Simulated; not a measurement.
# TiAl: a line through a two-coordinate scan

Aim: follow the energy of TiAl (P-6m2, No. 187; 2 atoms in the cell) along one coordinate, equal normal strain along x, y and z, with the other held at amplitude of mode 4 (184 cm⁻¹) = 0.00 Å.

Computed with an electronic-structure code (DFT LDA, scalar-relativistic, plane waves, PAW, unless a step's input says otherwise).

### Step 1. The system as given

Symmetry: P-6m2, No. 187, hexagonal system. The conventional cell has a = 2.812 Å, b = 2.812 Å, c = 4.591 Å, α = 90.00°, β = 90.00°, γ = 120.00°. Ti (site symmetry -6m2) has 6 Al at 2.81 Å and 6 Ti at 2.81 Å as nearest neighbours. Around Al (site symmetry -6m2) lie 6 Ti at 2.81 Å and 6 Al at 2.81 Å.

Structure file:

```cif
data_structure
_symmetry_space_group_name_H-M 'P-6m2'
_symmetry_Int_Tables_number 187
_cell_length_a 2.8119
_cell_length_b 2.8119
_cell_length_c 4.5909
_cell_angle_alpha 90.000
_cell_angle_beta 90.000
_cell_angle_gamma 120.000
_cell_volume 31.44
loop_
_atom_site_label
_atom_site_type_symbol
_atom_site_symmetry_multiplicity
_atom_site_Wyckoff_symbol
_atom_site_fract_x
_atom_site_fract_y
_atom_site_fract_z
_atom_site_occupancy
Ti1 Ti 1 a 0.00000 0.00000 0.00000 1
Al1 Al 1 d 0.33333 0.66667 0.50000 1
```

It goes back to an entry of the Materials Project, which need not be the stable form.

It is the result of an earlier relaxation at this level (volume 15.72 Å³/atom; gap on the mesh: none (metal)).

### Step 2. What is varied

The energy is mapped over a normal mode and a strain (zone-centre modes of the cell shown) (x along [1 0 0], y along [1 2 0], z along [0 0 1] of the conventional cell).

First coordinate, amplitude of mode 4 (184 cm⁻¹), largest displacement in the unstrained cell: 7 values from −0.24 Å. Second coordinate, equal normal strain along x, y and z: 7 values from −2.50 %.

Nothing else is relaxed (the pattern is fixed in fractional coordinates). Energies count from the relaxed high-symmetry cell. Points are written as (first, second).

The modes come from a phonon run on the reference cell, made beforehand.

Displacement patterns for an amplitude of 1 (Å):

```csv
atom,x1,y1,z1
Ti1,-0.564,0.000,0.000
Al2,1.000,0.000,0.000
```

### Step 3. Point (0.00 Å, −2.50 %)

input.yaml

```yaml
crystal:
  lattice:
    - [2.741612239, 0.0, 0.0]
    - [-1.3708061195, 2.3743058463, 0.0]
    - [0.0, 0.0, 4.4761156763]
  atoms:
    - { symbol: Ti, position: [0.0, 0.0, 0.0] }
    - { symbol: Al, position: [0.3333333333, 0.6666666667, 0.5] }
basis:
  ecutwfc: 520.0
kpoints:
  mp_grid: { grid: [18, 18, 10] }
hamiltonian:
  xc: lda
scf:
  occupations: { method: gaussian, width: 0.15 }
output:
  forces: true
  stress: true
  eigenvalues: true
```

On the command line:

```
dft run input.yaml --threads 1 --pin off --max-ram 2048MiB --backend cpu --events-out ev --progress --plain --runs-dir out
```

The log of the run (excerpt; [...] marks lines left out):

```text
Warning: RAYON_NUM_THREADS=1 ignored (pool sized by the plan → 1); use --threads N
[...]
Pseudopotentials: kind: paw
Pseudopotential: Ti, paw, valence charge 12, recommended cutoff 420 eV (normal), Ti.paw
Pseudopotential: Al, paw, valence charge 3, recommended cutoff 420 eV (normal), Al.paw
Functional definition: SPW92
[...]
Crystal: 2 atoms, lattice volume = 29.137 Å³
Basis set: ecut = 520 eV, 785 PW (Γ)
Bands: 12, of which v1, the nominal top of the filled ones, is band 8 counted from 1 (7 counted from 0)
Symmetry: 12 space group operations
Space group: P-6m2 (ITA 187), of the structure as read, at distance tolerance 3.1e-5 Å
k-points: 222 of 3240 (time reversal used)
[...]
SCF iter   1: F=—  HF=-2963.639500 eV  |F-HF|=—  |Δ(HF+E_count)|=         —  Δρ=8.51e-3  dr2=2.55e-2  ethr=1.77e-3  ⟨swp⟩=5.0  Hψ=13561  notcnv=0
[...]
SCF iter   6: F=-2963.633791 eV  HF=-2963.633791 eV  |F-HF|=1.07e-10  |Δ(HF+E_count)|=   5.77e-9  Δρ=5.01e-6  dr2=4.23e-9  ethr=6.67e-10  ⟨swp⟩=5.2  Hψ=10486  notcnv=0
[...]
SCF converged after 6 iterations
Free energy (F): -2963.633791 eV
[...]
E sigma→0 (E₀):  -2963.620883 eV
Entropy (-TS):   -0.025816 eV (-12.908 meV/atom)
Fermi energy:    12.025015 eV
[...]
--- Forces (eV/Å), atoms counted from 1 ---
  atom   1  Ti     0.00000000     0.00000000     0.00000000
  atom   2  Al     0.00000000     0.00000000     0.00000000
[...]
--- Stress (GPa, compression-positive) ---
        9.742590       0.000000       0.000000
        0.000000       9.742590       0.000000
        0.000000       0.000000      11.588294
  P = ⅓ Tr σ = 10.3578 GPa (103.578 kbar)
--- Band table (eV; the first three rows and the last of 222) ---
  k-point 0: bands = ["-43.6160", "-20.2872", "-19.6787", "-19.6787", "2.4664", "9.5817", "10.1972", "13.4207", "13.4207", "15.2041", "15.2041", "16.5709"]
[...]
```

Wall time 4.3 s (1 thread of Intel Xeon 6975P-C (Granite Rapids), shared host); peak memory 0.46 GiB.

Energy on the map's scale: 70 meV.

### Step 4. Grid point (0.00 Å, −1.67 %)

Changes to input.yaml since step 3:

```diff
@@ -2,5 +2,5 @@
   lattice:
-    - [2.741612239, 0.0, 0.0]
-    - [-1.3708061195, 2.3743058463, 0.0]
-    - [0.0, 0.0, 4.4761156763]
+    - [2.7649510919, 0.0, 0.0]
+    - [-1.3824755459, 2.3945178858, 0.0]
+    - [0.0, 0.0, 4.5142200456]
   atoms:
```

On the command line:

```
dft run input.yaml --threads 1 --pin off --max-ram 2048MiB --backend cpu --events-out ev --progress --plain --runs-dir out
```

The log of the run (excerpt; [...] marks lines left out):

```text
[...]
SCF converged after 6 iterations
Free energy (F): -2963.673302 eV
[...]
E sigma→0 (E₀):  -2963.660231 eV
Entropy (-TS):   -0.026143 eV (-13.071 meV/atom)
Fermi energy:    11.660040 eV
[...]
--- Forces (eV/Å), atoms counted from 1 ---
  atom   1  Ti    -0.00000000    -0.00000000     0.00000000
  atom   2  Al     0.00000000     0.00000000     0.00000000
[...]
--- Stress (GPa, compression-positive) ---
        6.223569      -0.000000       0.000000
        0.000000       6.223569       0.000000
        0.000000       0.000000       7.303458
  P = ⅓ Tr σ = 6.5835 GPa (65.835 kbar)
--- Band table (eV; the first three rows and the last of 222) ---
  k-point 0: bands = ["-44.0323", "-20.6961", "-20.1278", "-20.1278", "2.2321", "9.2471", "9.8389", "13.0290", "13.0290", "14.7495", "14.7495", "16.0721"]
[...]
```

Wall time 4.4 s (1 thread of Intel Xeon 6975P-C (Granite Rapids), shared host); peak memory 0.47 GiB.

Energy on the map's scale: 31 meV.

### Step 5. The run at (0.00 Å, −0.83 %)

Changes to input.yaml since step 4:

```diff
@@ -2,5 +2,5 @@
   lattice:
-    - [2.7649510919, 0.0, 0.0]
-    - [-1.3824755459, 2.3945178858, 0.0]
-    - [0.0, 0.0, 4.5142200456]
+    - [2.7885711358, 0.0, 0.0]
+    - [-1.3942855679, 2.4149734439, 0.0]
+    - [0.0, 0.0, 4.5527835038]
   atoms:
@@ -20 +20,5 @@
   eigenvalues: true
+  write_density: true
+  write_potential: true
+  elf: true
+  volumetric_format: npy
```

On the command line:

```
dft run input.yaml --threads 1 --pin off --max-ram 2048MiB --backend cpu --events-out ev --progress --plain --runs-dir out
```

The log of the run (excerpt; [...] marks lines left out):

```text
Warning: RAYON_NUM_THREADS=1 ignored (pool sized by the plan → 1); use --threads N
[...]
Pseudopotentials: kind: paw
Pseudopotential: Ti, paw, valence charge 12, recommended cutoff 420 eV (normal), Ti.paw
Pseudopotential: Al, paw, valence charge 3, recommended cutoff 420 eV (normal), Al.paw
Functional definition: SPW92
[...]
Crystal: 2 atoms, lattice volume = 30.660 Å³
Basis set: ecut = 520 eV, 833 PW (Γ)
Bands: 12, of which v1, the nominal top of the filled ones, is band 8 counted from 1 (7 counted from 0)
Symmetry: 12 space group operations
Space group: P-6m2 (ITA 187), of the structure as read, at distance tolerance 3.1e-5 Å
k-points: 222 of 3240 (time reversal used)
[...]
SCF iter   1: F=—  HF=-2963.701566 eV  |F-HF|=—  |Δ(HF+E_count)|=         —  Δρ=8.07e-3  dr2=2.29e-2  ethr=1.77e-3  ⟨swp⟩=5.0  Hψ=13554  notcnv=0
[...]
SCF iter   6: F=-2963.696531 eV  HF=-2963.696531 eV  |F-HF|=2.33e-10  |Δ(HF+E_count)|=   2.22e-9  Δρ=4.19e-6  dr2=3.04e-9  ethr=6.67e-10  ⟨swp⟩=7.7  Hψ=14328  notcnv=0
[...]
SCF converged after 6 iterations
Free energy (F): -2963.696531 eV
[...]
E sigma→0 (E₀):  -2963.683267 eV
Entropy (-TS):   -0.026529 eV (-13.264 meV/atom)
Fermi energy:    11.302830 eV
[...]
--- Forces (eV/Å), atoms counted from 1 ---
  atom   1  Ti     0.00000000     0.00000000     0.00000000
  atom   2  Al     0.00000000     0.00000000     0.00000000
[...]
--- Stress (GPa, compression-positive) ---
        2.985297       0.000000       0.000000
        0.000000       2.985297       0.000000
        0.000000       0.000000       3.387944
  P = ⅓ Tr σ = 3.1195 GPa (31.195 kbar)
--- Band table (eV; the first three rows and the last of 222) ---
  k-point 0: bands = ["-44.4427", "-21.0993", "-20.5685", "-20.5685", "2.0039", "8.9195", "9.4901", "12.6436", "12.6436", "14.3029", "14.3029", "15.5816"]
[...]
```

Run time: 6 s. Hardware: 1 thread of Intel Xeon 6975P-C (Granite Rapids), shared host; peak memory 0.47 GiB.

Density in a lattice plane of the grid's cell (edges 2.79 and 4.55 Å, at 0.667 of the third edge), which holds Al.

Ten even steps from '0' (0.07 e/Å³) to '9' (1.24 e/Å³):
```
42111111224776
21111111122343
11111111111121
11111111111111
11111111111001
11111111111001
11111111111111
11100000111111
11000000011111
10000000011111
11000000011111
11100000111111
11111111111111
11111111111001
11111111111001
11111111111111
11111111111121
21111111122343
42111111224776
52111111235998
```
Columns run along the first of these edges and rows up along the second, over one cell in 14 and 20 even steps from the bottom left corner. Atoms in the plane (fractional): Al at (0.33, 0.50).

ELF in the same plane.

Ten even steps from ' ' (0.02) to '@' (0.82):
```
::::::==**##++--....--====--
....--++####**==::....::::::
..::==**%%%%##++--..........
::==**%%@@@@%%##++--........
==**%%@@@@@@@@%%##++----::--
**##%%@@@@@@@@%%##**++====++
######**++++++**####********
**++--..      ::++**##******
**==..    ..    --**##****##
**--    ..::    ::++########
**==..    ..    --**##****##
**++--..      ::++**##******
######**++++++**####********
**##%%@@@@@@@@%%##**++====++
==**%%@@@@@@@@%%##++----::--
::==**%%@@@@%%##++--........
..::==**%%%%##++--..........
....--++####**==::....::::::
::::::==**##++--....--====--
--::::==****++--..::--==++==
```
Columns run along the first of these edges and rows up along the second, over one cell in 14 and 20 even steps from the bottom left corner. Atoms in the plane (fractional): Al at (0.33, 0.50).

Both are smooth fields of the valence electrons: close to the nuclei they are not physical.

The highest ELF values outside the cores: 0.83 beside Al, off the lines to its neighbours, 1.1 Å from Al; 0.49 between the atoms, 1.6 Å from Ti.

Energy on the map's scale: 7 meV.

### Step 6. The run at (0.00 Å, 0.83 %)

input.yaml

```yaml
crystal:
  lattice:
    - [2.8352488416, 0.0, 0.0]
    - [-1.4176244208, 2.4553975229, 0.0]
    - [0.0, 0.0, 4.6289922424]
  atoms:
    - { symbol: Ti, position: [0.0, 0.0, 0.0] }
    - { symbol: Al, position: [0.3333333333, 0.6666666667, 0.5] }
basis:
  ecutwfc: 520.0
kpoints:
  mp_grid: { grid: [18, 18, 10] }
hamiltonian:
  xc: lda
scf:
  occupations: { method: gaussian, width: 0.15 }
output:
  forces: true
  stress: true
  eigenvalues: true
```

On the command line:

```
dft run input.yaml --threads 1 --pin off --max-ram 2048MiB --backend cpu --events-out ev --progress --plain --runs-dir out
```

The log of the run (excerpt; [...] marks lines left out):

```text
Warning: RAYON_NUM_THREADS=1 ignored (pool sized by the plan → 1); use --threads N
[...]
Pseudopotentials: kind: paw
Pseudopotential: Ti, paw, valence charge 12, recommended cutoff 420 eV (normal), Ti.paw
Pseudopotential: Al, paw, valence charge 3, recommended cutoff 420 eV (normal), Al.paw
Functional definition: SPW92
[...]
Crystal: 2 atoms, lattice volume = 32.225 Å³
Basis set: ecut = 520 eV, 869 PW (Γ)
Bands: 12, of which v1, the nominal top of the filled ones, is band 8 counted from 1 (7 counted from 0)
Symmetry: 12 space group operations
Space group: P-6m2 (ITA 187), of the structure as read, at distance tolerance 3.2e-5 Å
k-points: 222 of 3240 (time reversal used)
[...]
SCF iter   1: F=—  HF=-2963.700632 eV  |F-HF|=—  |Δ(HF+E_count)|=         —  Δρ=7.15e-3  dr2=1.65e-2  ethr=1.77e-3  ⟨swp⟩=5.0  Hψ=13550  notcnv=0
[...]
SCF iter   6: F=-2963.697093 eV  HF=-2963.697093 eV  |F-HF|=5.97e-10  |Δ(HF+E_count)|=  5.73e-10  Δρ=3.51e-6  dr2=2.56e-9  ethr=6.67e-10  ⟨swp⟩=4.7  Hψ=9567  notcnv=0
[...]
SCF converged after 6 iterations
Free energy (F): -2963.697093 eV
[...]
E sigma→0 (E₀):  -2963.683364 eV
Entropy (-TS):   -0.027458 eV (-13.729 meV/atom)
Fermi energy:    10.630411 eV
[...]
--- Forces (eV/Å), atoms counted from 1 ---
  atom   1  Ti     0.00000000    -0.00000000     0.00000000
  atom   2  Al     0.00000000     0.00000000    -0.00000000
[...]
--- Stress (GPa, compression-positive) ---
       -2.546045       0.000000       0.000000
        0.000000      -2.546045      -0.000000
        0.000000      -0.000000      -3.220571
  P = ⅓ Tr σ = -2.7709 GPa (-27.709 kbar)
--- Band table (eV; the first three rows and the last of 222) ---
  k-point 0: bands = ["-45.2227", "-21.8661", "-21.4007", "-21.4007", "1.5778", "8.3025", "8.8390", "11.9132", "11.9132", "13.4584", "13.4584", "14.6530"]
[...]
```

It took 4.4 s on 1 thread of Intel Xeon 6975P-C (Granite Rapids), shared host; peak memory 0.48 GiB.

That is 7 meV from the zero.

[end of part 1 of 2]
